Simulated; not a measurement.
# C9H21B: one molecule under many settings

Aim: run C9H21B under a spread of inputs, and see what each costs and gives.

Program: an electronic-structure code, Gaussian basis. Level of theory: the settings change from run to run. These are calculated values, not measurements.

### 1 The relaxed structure

The structure was relaxed beforehand with PBE0-D4 in a triple-zeta def2 set.

SMILES `CC(C)B(C(C)C)C(C)C`, 31 atoms, charge 0, spin multiplicity 1.

Atoms are counted from 1 here; the program's logs count them from 0.

Bond lengths: C1–C2 1.531 Å, C1–H11 1.094 Å, C1–H12 1.094 Å, C1–H13 1.095 Å, C2–C3 1.531 Å, C2–B4 1.580 Å, C2–H14 1.097 Å, C3–H15 1.095 Å, C3–H16 1.094 Å, C3–H17 1.094 Å, B4–C5 1.580 Å, B4–C8 1.580 Å, C5–C6 1.531 Å, C5–C7 1.530 Å, C5–H18 1.097 Å, C6–H19 1.094 Å, C6–H20 1.095 Å, C6–H21 1.094 Å and more. Angles: C2–C1–H11 112.0°, C2–C1–H12 111.4°, C2–C1–H13 110.8°, H11–C1–H12 107.6°, H11–C1–H13 107.5°, H12–C1–H13 107.4°, C1–C2–C3 110.3°, C1–C2–B4 110.4°, C1–C2–H14 107.7°, C3–C2–B4 110.2°, C3–C2–H14 107.7°, B4–C2–H14 110.5°, C2–C3–H15 110.8°, C2–C3–H16 111.4°, C2–C3–H17 112.0°, H15–C3–H16 107.4°, H15–C3–H17 107.5°, H16–C3–H17 107.6° and more.

### 2 wPBEh/def2-TZVP

This run has charge +1, multiplicity 2, density fitting with def2-universal-jkfit, high accuracy.

Input file in.yaml:

```yaml
crystal:
  periodic: [false, false, false]
  atoms:
    - {symbol: C, position_ang: [1.254724, -0.516950, 2.163738]}
    - {symbol: C, position_ang: [1.089573, 0.495811, 1.028089]}
    - {symbol: C, position_ang: [0.700946, 1.866054, 1.589121]}
    - {symbol: B, position_ang: [-0.002954, -0.002999, 0.000916]}
    - {symbol: C, position_ang: [-1.491055, -0.234832, 0.479971]}
    - {symbol: C, position_ang: [-2.439304, 0.696802, -0.279343]}
    - {symbol: C, position_ang: [-1.898148, -1.695082, 0.269590]}
    - {symbol: C, position_ang: [0.391779, -0.267326, -1.506422]}
    - {symbol: C, position_ang: [0.909182, 1.018818, -2.155053]}
    - {symbol: C, position_ang: [1.451372, -1.368953, -1.589437]}
    - {symbol: H, position_ang: [1.579823, -1.494450, 1.796503]}
    - {symbol: H, position_ang: [0.316714, -0.662531, 2.707316]}
    - {symbol: H, position_ang: [2.001525, -0.172350, 2.886376]}
    - {symbol: H, position_ang: [2.062806, 0.602775, 0.533286]}
    - {symbol: H, position_ang: [1.445699, 2.215762, 2.311409]}
    - {symbol: H, position_ang: [-0.262240, 1.826142, 2.106114]}
    - {symbol: H, position_ang: [0.624317, 2.623288, 0.803768]}
    - {symbol: H, position_ang: [-1.590722, -0.011648, 1.549417]}
    - {symbol: H, position_ang: [-2.202205, 1.750614, -0.108093]}
    - {symbol: H, position_ang: [-3.475637, 0.537526, 0.035769]}
    - {symbol: H, position_ang: [-2.394156, 0.517879, -1.357558]}
    - {symbol: H, position_ang: [-2.933472, -1.859640, 0.585336]}
    - {symbol: H, position_ang: [-1.828558, -1.979970, -0.784254]}
    - {symbol: H, position_ang: [-1.267482, -2.382147, 0.840773]}
    - {symbol: H, position_ang: [-0.481481, -0.601618, -2.080086]}
    - {symbol: H, position_ang: [1.196136, 0.840916, -3.196536]}
    - {symbol: H, position_ang: [0.154651, 1.810481, -2.153027]}
    - {symbol: H, position_ang: [1.791627, 1.400819, -1.633610]}
    - {symbol: H, position_ang: [2.357274, -1.092084, -1.042381]}
    - {symbol: H, position_ang: [1.740438, -1.552727, -2.629308]}
    - {symbol: H, position_ang: [1.091227, -2.315482, -1.176584]}
basis:
  gaussian: {orbitals: def2-TZVP, fitting: {mean_field: def2-universal-jkfit}}
total_charge: 1
magnetization: {spin_polarized: true, initial_magnetization: 1}
hamiltonian: {xc: {name: wPBEh}}
accuracy: high
output: {forces: true}
```

Run with:

```
> dft run in.yaml --threads 4 --pin off --events-out ev --progress --plain --max-ram 66560MiB --backend cuda --devices 0, --max-vram 37GiB
```

What it wrote (excerpt; [...] marks lines left out):

```text
Functional definition: wPBEh
  name "wPBEh"
  cite "Heyd, Scuseria & Ernzerhof, J. Chem. Phys. 118, 8207 (2003) doi:10.1063/1.1564060"
  cite "Krukau, Vydrov, Izmaylov & Scuseria, J. Chem. Phys. 125, 224106 (2006) doi:10.1063/1.2404663"
  cite "Heyd & Scuseria, J. Chem. Phys. 120, 7274 (2004) doi:10.1063/1.1668634"
  cite "Ernzerhof & Perdew, J. Chem. Phys. 109, 3313 (1998) doi:10.1063/1.476928"
  cite "Perdew, Burke & Ernzerhof, Phys. Rev. Lett. 77, 3865 (1996) doi:10.1103/PhysRevLett.77.3865"
  parent pbe
[...]
1128 factors; integrals over basis functions are off by at most 3.3e-1 eV
1128 factors; integrals over basis functions are off by at most 3.8e-10 eV
[...]
mean field -10335.14058988 eV, -379.8094112682 hartree, gradient 1.8e-8 eV, S^2 0.753185; 6 other end points of the search recorded, 0 dependent functions left out
[...]
reference -10335.14059581 eV, -379.8094114861 hartree; 40, 39 occupied and 396, 397 virtual orbitals, 1128 factors
Total energy: -10335.14059581 eV, -379.8094114861 hartree
Atom 0 at     1.254724    -0.516950     2.163738 Å, force    -0.352928    -0.690841    -0.172287 eV/Å
Atom 1 at     1.089573     0.495811     1.028089 Å, force     1.047485     0.151708    -0.426162 eV/Å
Atom 2 at     0.700946     1.866054     1.589121 Å, force    -0.587273     0.325895    -0.415470 eV/Å
Atom 3 at    -0.002954    -0.002999     0.000916 Å, force    -0.555789     0.778980     3.858432 eV/Å
[...]
Atom 15 at    -0.262240     1.826142     2.106114 Å, force     0.034180    -0.016518    -0.033515 eV/Å
Atom 16 at     0.624317     2.623288     0.803768 Å, force     0.019309     0.086544     0.100285 eV/Å
Atom 17 at    -1.590722    -0.011648     1.549417 Å, force     0.675314     0.213577     0.276085 eV/Å
Atom 18 at    -2.202205     1.750614    -0.108093 Å, force    -0.044598    -0.032885     0.003671 eV/Å
Atom 19 at    -3.475637     0.537526     0.035769 Å, force     0.049605    -0.047686    -0.011842 eV/Å
Atom 20 at    -2.394156     0.517879    -1.357558 Å, force    -0.097463    -0.062242     0.001445 eV/Å
Atom 21 at    -2.933472    -1.859640     0.585336 Å, force     0.027029     0.051588    -0.036282 eV/Å
Atom 22 at    -1.828558    -1.979970    -0.784254 Å, force    -0.114015     0.013462    -0.017164 eV/Å
Atom 23 at    -1.267482    -2.382147     0.840773 Å, force    -0.054230     0.011067    -0.004885 eV/Å
Atom 24 at    -0.481481    -0.601618    -2.080086 Å, force    -0.463346     0.032446     0.581523 eV/Å
Atom 25 at     1.196136     0.840916    -3.196536 Å, force    -0.139616    -0.294145    -0.050709 eV/Å
Atom 26 at     0.154651     1.810481    -2.153027 Å, force     0.033435    -0.020669    -0.111976 eV/Å
Atom 27 at     1.791627     1.400819    -1.633610 Å, force     0.000796    -0.036454    -0.145932 eV/Å
Atom 28 at     2.357274    -1.092084    -1.042381 Å, force     0.000315    -0.032870    -0.146505 eV/Å
Atom 29 at     1.740438    -1.552727    -2.629308 Å, force    -0.241907     0.159388    -0.157471 eV/Å
Atom 30 at     1.091227    -2.315482    -1.176584 Å, force     0.033049    -0.016531    -0.112123 eV/Å
Dipole moment:     0.126066    -0.023723    -0.219182 e Å
```

Wall time 41 s (1 × H100 (card shared with other runs) with 4 threads of AMD EPYC 7R13, shared host).

Largest force 4.005 eV/Å, ⟨S²⟩ 0.753.

### 3 wPBEh/def2-mTZVPP

Changes to in.yaml since step 2:

```diff
@@ -35,7 +35,4 @@
 basis:
-  gaussian: {orbitals: def2-TZVP, fitting: {mean_field: def2-universal-jkfit}}
-total_charge: 1
-magnetization: {spin_polarized: true, initial_magnetization: 1}
+  gaussian: {orbitals: def2-mTZVPP}
 hamiltonian: {xc: {name: wPBEh}}
-accuracy: high
 output: {forces: true}
```

The command is unchanged.

What it wrote (excerpt; [...] marks lines left out):

```text
Functional definition: wPBEh
  name "wPBEh"
  cite "Heyd, Scuseria & Ernzerhof, J. Chem. Phys. 118, 8207 (2003) doi:10.1063/1.1564060"
  cite "Krukau, Vydrov, Izmaylov & Scuseria, J. Chem. Phys. 125, 224106 (2006) doi:10.1063/1.2404663"
  cite "Heyd & Scuseria, J. Chem. Phys. 120, 7274 (2004) doi:10.1063/1.1668634"
  cite "Ernzerhof & Perdew, J. Chem. Phys. 109, 3313 (1998) doi:10.1063/1.476928"
  cite "Perdew, Burke & Ernzerhof, Phys. Rev. Lett. 77, 3865 (1996) doi:10.1103/PhysRevLett.77.3865"
  parent pbe
[...]
2768 factors; integrals over basis functions are off by at most 1.3e-3 eV
187 factors; integrals over basis functions are off by at most 2.0e-7 eV
[...]
mean field -10343.83196961 eV, -380.1288135819 hartree, gradient 3.0e-5 eV, S^2 0.000000; 0 other end points of the search recorded, 0 dependent functions left out
[...]
Atom 21 at    -2.933472    -1.859640     0.585336 Å, force    -0.011405    -0.009244     0.005764 eV/Å
Atom 22 at    -1.828558    -1.979970    -0.784254 Å, force    -0.003707    -0.010990    -0.017482 eV/Å
Atom 23 at    -1.267482    -2.382147     0.840773 Å, force     0.002533    -0.020568     0.012012 eV/Å
Atom 24 at    -0.481481    -0.601618    -2.080086 Å, force    -0.006293    -0.007178    -0.024743 eV/Å
Atom 25 at     1.196136     0.840916    -3.196536 Å, force     0.002199     0.004789    -0.014828 eV/Å
Atom 26 at     0.154651     1.810481    -2.153027 Å, force    -0.009688     0.019273    -0.010631 eV/Å
Atom 27 at     1.791627     1.400819    -1.633610 Å, force     0.017717     0.010916     0.003093 eV/Å
Atom 28 at     2.357274    -1.092084    -1.042381 Å, force     0.020326    -0.000163     0.005628 eV/Å
Atom 29 at     1.740438    -1.552727    -2.629308 Å, force     0.005342    -0.009502    -0.011503 eV/Å
Atom 30 at     1.091227    -2.315482    -1.176584 Å, force     0.000135    -0.024134    -0.000288 eV/Å
Dipole moment:     0.000010     0.000310    -0.000030 e Å
```

Run time: 5.5 s. Hardware: 1 × H100 (card shared with other runs) with 4 threads of AMD EPYC 7R13, shared host.

Largest force 0.060 eV/Å, dipole 0.00 D.

### 4 B3LYP5/def2-mTZVP

This run has atoms shaken by 0.03 Å, relativity set to none.

Input file in.yaml:

```yaml
crystal:
  periodic: [false, false, false]
  atoms:
    - {symbol: C, position_ang: [1.300746, -0.479817, 2.152847]}
    - {symbol: C, position_ang: [1.093091, 0.496189, 1.025586]}
    - {symbol: C, position_ang: [0.691583, 1.898602, 1.551599]}
    - {symbol: B, position_ang: [-0.015036, -0.027425, 0.032969]}
    - {symbol: C, position_ang: [-1.462783, -0.250234, 0.469384]}
    - {symbol: C, position_ang: [-2.423724, 0.633813, -0.250650]}
    - {symbol: C, position_ang: [-1.876053, -1.701454, 0.235005]}
    - {symbol: C, position_ang: [0.393239, -0.296727, -1.551348]}
    - {symbol: C, position_ang: [0.919489, 1.062865, -2.149667]}
    - {symbol: C, position_ang: [1.440336, -1.347234, -1.600379]}
    - {symbol: H, position_ang: [1.591340, -1.506597, 1.804168]}
    - {symbol: H, position_ang: [0.312337, -0.638824, 2.671065]}
    - {symbol: H, position_ang: [2.020148, -0.135132, 2.884414]}
    - {symbol: H, position_ang: [2.019359, 0.662016, 0.487669]}
    - {symbol: H, position_ang: [1.428076, 2.231327, 2.330497]}
    - {symbol: H, position_ang: [-0.213217, 1.776109, 2.078181]}
    - {symbol: H, position_ang: [0.683976, 2.577994, 0.797851]}
    - {symbol: H, position_ang: [-1.585104, 0.010303, 1.558838]}
    - {symbol: H, position_ang: [-2.202031, 1.721755, -0.126536]}
    - {symbol: H, position_ang: [-3.464885, 0.565061, 0.089597]}
    - {symbol: H, position_ang: [-2.378588, 0.509663, -1.367526]}
    - {symbol: H, position_ang: [-2.904632, -1.893076, 0.654485]}
    - {symbol: H, position_ang: [-1.832090, -1.959248, -0.812086]}
    - {symbol: H, position_ang: [-1.280873, -2.374363, 0.859547]}
    - {symbol: H, position_ang: [-0.461023, -0.605545, -2.050923]}
    - {symbol: H, position_ang: [1.179455, 0.841410, -3.196928]}
    - {symbol: H, position_ang: [0.162334, 1.847160, -2.161906]}
    - {symbol: H, position_ang: [1.806620, 1.414987, -1.644030]}
    - {symbol: H, position_ang: [2.348173, -1.100661, -1.055150]}
    - {symbol: H, position_ang: [1.743049, -1.524145, -2.640751]}
    - {symbol: H, position_ang: [1.050820, -2.322066, -1.103542]}
basis:
  gaussian: {orbitals: def2-mTZVP}
hamiltonian: {xc: {name: B3LYP5}, pseudopotentials: {relativity: none}}
output: {forces: true}
```

Run with:

```
> dft run in.yaml --threads 4 --pin off --events-out ev --progress --plain --max-ram 66560MiB --backend cpu
```

What it wrote (excerpt; [...] marks lines left out):

```text
Functional definition: B3LYP5
  name "B3LYP5"
  cite "Stephens, Devlin, Chabalowski & Frisch, J. Phys. Chem. 98, 11623 (1994) doi:10.1021/j100096a001"
  cite "Becke, Phys. Rev. A 38, 3098 (1988) doi:10.1103/PhysRevA.38.3098"
  cite "Lee, Yang & Parr, Phys. Rev. B 37, 785 (1988) doi:10.1103/PhysRevB.37.785"
  cite "Vosko, Wilk & Nusair, Can. J. Phys. 58, 1200 (1980) doi:10.1139/p80-159"
[...]
2521 factors; integrals over basis functions are off by at most 1.1e-3 eV
[...]
mean field -10347.25000634 eV, -380.2544241151 hartree, gradient 1.9e-5 eV, S^2 0.000000; 0 other end points of the search recorded, 0 dependent functions left out
[...]
reference -10347.25042301 eV, -380.2544394274 hartree; 40, 40 occupied and 213, 213 virtual orbitals, 2521 factors
Total energy: -10347.25042301 eV, -380.2544394274 hartree
[...]
Atom 21 at    -2.904632    -1.893076     0.654485 Å, force     0.594392     0.341413    -0.773472 eV/Å
Atom 22 at    -1.832090    -1.959248    -0.812086 Å, force    -0.031001    -0.321949    -0.223748 eV/Å
Atom 23 at    -1.280873    -2.374363     0.859547 Å, force     0.352534    -0.185011    -0.451875 eV/Å
Atom 24 at    -0.461023    -0.605545    -2.050923 Å, force    -1.567642    -0.551894    -1.355270 eV/Å
Atom 25 at     1.179455     0.841410    -3.196928 Å, force     0.114351     0.361142     0.115371 eV/Å
Atom 26 at     0.162334     1.847160    -2.161906 Å, force    -0.023541     0.033329     0.092060 eV/Å
Atom 27 at     1.806620     1.414987    -1.644030 Å, force     0.235693     0.114062     0.176428 eV/Å
Atom 28 at     2.348173    -1.100661    -1.055150 Å, force     0.099301     0.230998     0.112203 eV/Å
Atom 29 at     1.743049    -1.524145    -2.640751 Å, force    -0.006834    -0.423568     0.123179 eV/Å
Atom 30 at     1.050820    -2.322066    -1.103542 Å, force     0.680311     1.242032    -1.102481 eV/Å
Dipole moment:    -0.032469     0.021146     0.030570 e Å
```

It took 11 s on 4 threads of AMD EPYC 7R13, shared host.

Largest force 4.100 eV/Å, dipole 0.24 D.

### 5 r2SCAN0/def2-SVP

Options: charge +1, multiplicity 2, atoms shaken by 0.15 Å, relativity set to scalar.

Input file in.yaml:

```yaml
crystal:
  periodic: [false, false, false]
  atoms:
    - {symbol: C, position_ang: [1.176613, -0.485622, 2.181408]}
    - {symbol: C, position_ang: [1.134178, 0.701659, 0.928425]}
    - {symbol: C, position_ang: [0.924436, 1.859059, 1.530528]}
    - {symbol: B, position_ang: [0.407355, -0.038833, -0.195324]}
    - {symbol: C, position_ang: [-1.486331, -0.428426, 0.357160]}
    - {symbol: C, position_ang: [-2.364408, 0.522360, -0.289703]}
    - {symbol: C, position_ang: [-1.705769, -1.820129, 0.351901]}
    - {symbol: C, position_ang: [0.292435, -0.369489, -1.613777]}
    - {symbol: C, position_ang: [1.159573, 1.328218, -2.119022]}
    - {symbol: C, position_ang: [1.553414, -1.291671, -1.603288]}
    - {symbol: H, position_ang: [1.642926, -1.354231, 1.623052]}
    - {symbol: H, position_ang: [0.230655, -0.995798, 2.354937]}
    - {symbol: H, position_ang: [2.072462, -0.192200, 3.103118]}
    - {symbol: H, position_ang: [1.941221, 0.761949, 0.475801]}
    - {symbol: H, position_ang: [1.325387, 2.356074, 2.396962]}
    - {symbol: H, position_ang: [-0.353639, 2.028605, 1.998651]}
    - {symbol: H, position_ang: [0.493457, 2.727699, 1.022768]}
    - {symbol: H, position_ang: [-1.518167, 0.085304, 1.765719]}
    - {symbol: H, position_ang: [-1.984431, 1.715840, -0.171106]}
    - {symbol: H, position_ang: [-3.299222, 0.424843, 0.179739]}
    - {symbol: H, position_ang: [-2.146738, 0.664974, -1.001320]}
    - {symbol: H, position_ang: [-2.919289, -1.928706, 0.636901]}
    - {symbol: H, position_ang: [-1.660902, -1.907757, -1.131034]}
    - {symbol: H, position_ang: [-1.150356, -2.240238, 0.752886]}
    - {symbol: H, position_ang: [-0.575114, -0.568840, -2.212706]}
    - {symbol: H, position_ang: [1.062730, 0.871829, -3.099814]}
    - {symbol: H, position_ang: [0.182865, 1.964398, -2.101321]}
    - {symbol: H, position_ang: [1.828803, 1.526421, -1.880217]}
    - {symbol: H, position_ang: [2.528720, -0.969220, -0.864745]}
    - {symbol: H, position_ang: [1.625288, -1.808206, -2.694763]}
    - {symbol: H, position_ang: [1.198629, -2.208328, -1.197907]}
basis:
  gaussian: {orbitals: def2-SVP}
total_charge: 1
magnetization: {spin_polarized: true, initial_magnetization: 1}
hamiltonian: {xc: {name: r2SCAN0}, pseudopotentials: {relativity: scalar}}
```

Same command.

What it wrote (excerpt; [...] marks lines left out):

```text
Functional definition: r2SCAN0
  name "r2SCAN0"
  cite "Bursch, Neugebauer, Ehlert & Grimme, J. Chem. Phys. 156, 134105 (2022) doi:10.1063/5.0086040"
  cite "Furness, Kaplan, Ning, Perdew & Sun, J. Phys. Chem. Lett. 11, 8208 (2020) doi:10.1021/acs.jpclett.0c02405"
  cite "Furness, Kaplan, Ning, Perdew & Sun, J. Phys. Chem. Lett. 11, 9248 (2020) doi:10.1021/acs.jpclett.0c03077"
  parent r2scan
[...]
2794 factors; their error is unknown
[...]
mean field -10308.34276434 eV, -378.8246093438 hartree, gradient 7.9e-5 eV, S^2 0.760708; 0 other end points of the search recorded, 0 dependent functions left out
reference -10308.34277704 eV, -378.8246098107 hartree; 40, 39 occupied and 205, 206 virtual orbitals, 2794 factors
Total energy: -10308.34277704 eV, -378.8246098107 hartree
Relativity: scalar
```

Run time: 22 s. Hardware: 4 threads of AMD EPYC 7R13, shared host.

⟨S²⟩ 0.761.

### 6 wB97X/cc-pVTZ

Set apart from the defaults: coordinates scaled by 1.25, density fitting with cc-pVTZ-jkfit, finite nuclei.

Input file in.yaml:

```yaml
crystal:
  periodic: [false, false, false]
  atoms:
    - {symbol: C, position_ang: [1.568405, -0.646188, 2.704673]}
    - {symbol: C, position_ang: [1.361966, 0.619763, 1.285111]}
    - {symbol: C, position_ang: [0.876183, 2.332567, 1.986401]}
    - {symbol: B, position_ang: [-0.003693, -0.003749, 0.001145]}
    - {symbol: C, position_ang: [-1.863819, -0.293540, 0.599964]}
    - {symbol: C, position_ang: [-3.049129, 0.871002, -0.349179]}
    - {symbol: C, position_ang: [-2.372685, -2.118852, 0.336987]}
    - {symbol: C, position_ang: [0.489723, -0.334158, -1.883028]}
    - {symbol: C, position_ang: [1.136478, 1.273523, -2.693816]}
    - {symbol: C, position_ang: [1.814215, -1.711191, -1.986797]}
    - {symbol: H, position_ang: [1.974779, -1.868062, 2.245628]}
    - {symbol: H, position_ang: [0.395893, -0.828163, 3.384145]}
    - {symbol: H, position_ang: [2.501906, -0.215438, 3.607970]}
    - {symbol: H, position_ang: [2.578508, 0.753468, 0.666607]}
    - {symbol: H, position_ang: [1.807123, 2.769703, 2.889262]}
    - {symbol: H, position_ang: [-0.327800, 2.282678, 2.632642]}
    - {symbol: H, position_ang: [0.780396, 3.279110, 1.004710]}
    - {symbol: H, position_ang: [-1.988402, -0.014560, 1.936771]}
    - {symbol: H, position_ang: [-2.752756, 2.188268, -0.135117]}
    - {symbol: H, position_ang: [-4.344547, 0.671908, 0.044711]}
    - {symbol: H, position_ang: [-2.992695, 0.647349, -1.696947]}
    - {symbol: H, position_ang: [-3.666840, -2.324550, 0.731670]}
    - {symbol: H, position_ang: [-2.285697, -2.474963, -0.980317]}
    - {symbol: H, position_ang: [-1.584353, -2.977684, 1.050966]}
    - {symbol: H, position_ang: [-0.601851, -0.752022, -2.600108]}
    - {symbol: H, position_ang: [1.495170, 1.051145, -3.995670]}
    - {symbol: H, position_ang: [0.193313, 2.263102, -2.691284]}
    - {symbol: H, position_ang: [2.239533, 1.751023, -2.042012]}
    - {symbol: H, position_ang: [2.946593, -1.365105, -1.302976]}
    - {symbol: H, position_ang: [2.175547, -1.940909, -3.286635]}
    - {symbol: H, position_ang: [1.364033, -2.894352, -1.470730]}
basis:
  gaussian: {orbitals: cc-pVTZ, fitting: {mean_field: cc-pVTZ-jkfit}, nuclear_model: gaussian}
hamiltonian: {xc: {name: wB97X}}
output: {forces: true}
```

Run with:

```
> dft run in.yaml --threads 4 --pin off --events-out ev --progress --plain --max-ram 66560MiB --backend cuda --devices 0, --max-vram 37GiB
```

What it wrote (excerpt; [...] marks lines left out):

```text
Functional definition: wB97X
  name "wB97X"
  cite "Chai & Head-Gordon, J. Chem. Phys. 128, 084106 (2008) doi:10.1063/1.2834918"
  cite "Becke, J. Chem. Phys. 107, 8554 (1997) doi:10.1063/1.475007"
[...]
  # The coefficients of nought are those of the uniform gas.
[...]
      + exact_x_lr(omega)
[...]
      + integral(e_c_pw_opposite_spin*poly(b97_u_opposite, 1, cos1, cos2, cos3, cos4))
1420 factors; integrals over basis functions are off by at most 7.4e-1 eV
1420 factors; integrals over basis functions are off by at most 4.8e-7 eV
[...]
mean field -10325.75244687 eV, -379.4644033761 hartree, gradient 6.2e-5 eV, S^2 0.000000; 0 other end points of the search recorded, 0 dependent functions left out
[...]
reference -10325.75238499 eV, -379.4644011022 hartree; 40, 40 occupied and 554, 554 virtual orbitals, 1420 factors
Total energy: -10325.75238499 eV, -379.4644011022 hartree
[...]
Atom 21 at    -3.666840    -2.324550     0.731670 Å, force     4.449044     0.838324    -1.323292 eV/Å
Atom 22 at    -2.285697    -2.474963    -0.980317 Å, force    -0.236592     1.358724     4.494824 eV/Å
Atom 23 at    -1.584353    -2.977684     1.050966 Å, force    -2.613554     3.092483    -2.393173 eV/Å
Atom 24 at    -0.601851    -0.752022    -2.600108 Å, force     3.727648     1.414777     2.397254 eV/Å
Atom 25 at     1.495170     1.051145    -3.995670 Å, force    -1.272544     0.637018     4.496837 eV/Å
Atom 26 at     0.193313     2.263102    -2.691284 Å, force     3.127435    -3.511398     0.078569 eV/Å
Atom 27 at     2.239533     1.751023    -2.042012 Å, force    -3.807844    -1.747957    -2.133052 eV/Å
Atom 28 at     2.946593    -1.365105    -1.302976 Å, force    -3.961054    -1.064594    -2.297982 eV/Å
Atom 29 at     2.175547    -1.940909    -3.286635 Å, force    -1.331531     0.884703     4.437295 eV/Å
Atom 30 at     1.364033    -2.894352    -1.470730 Å, force     1.389678     4.145671    -1.731429 eV/Å
Dipole moment:     0.000060    -0.000285     0.000146 e Å
```

Wall time 8.5 s (1 × H100 (card shared with other runs) with 4 threads of AMD EPYC 7R13, shared host).

Largest force 4.717 eV/Å, dipole 0.00 D.

(Part 1 of 2 ends here.)
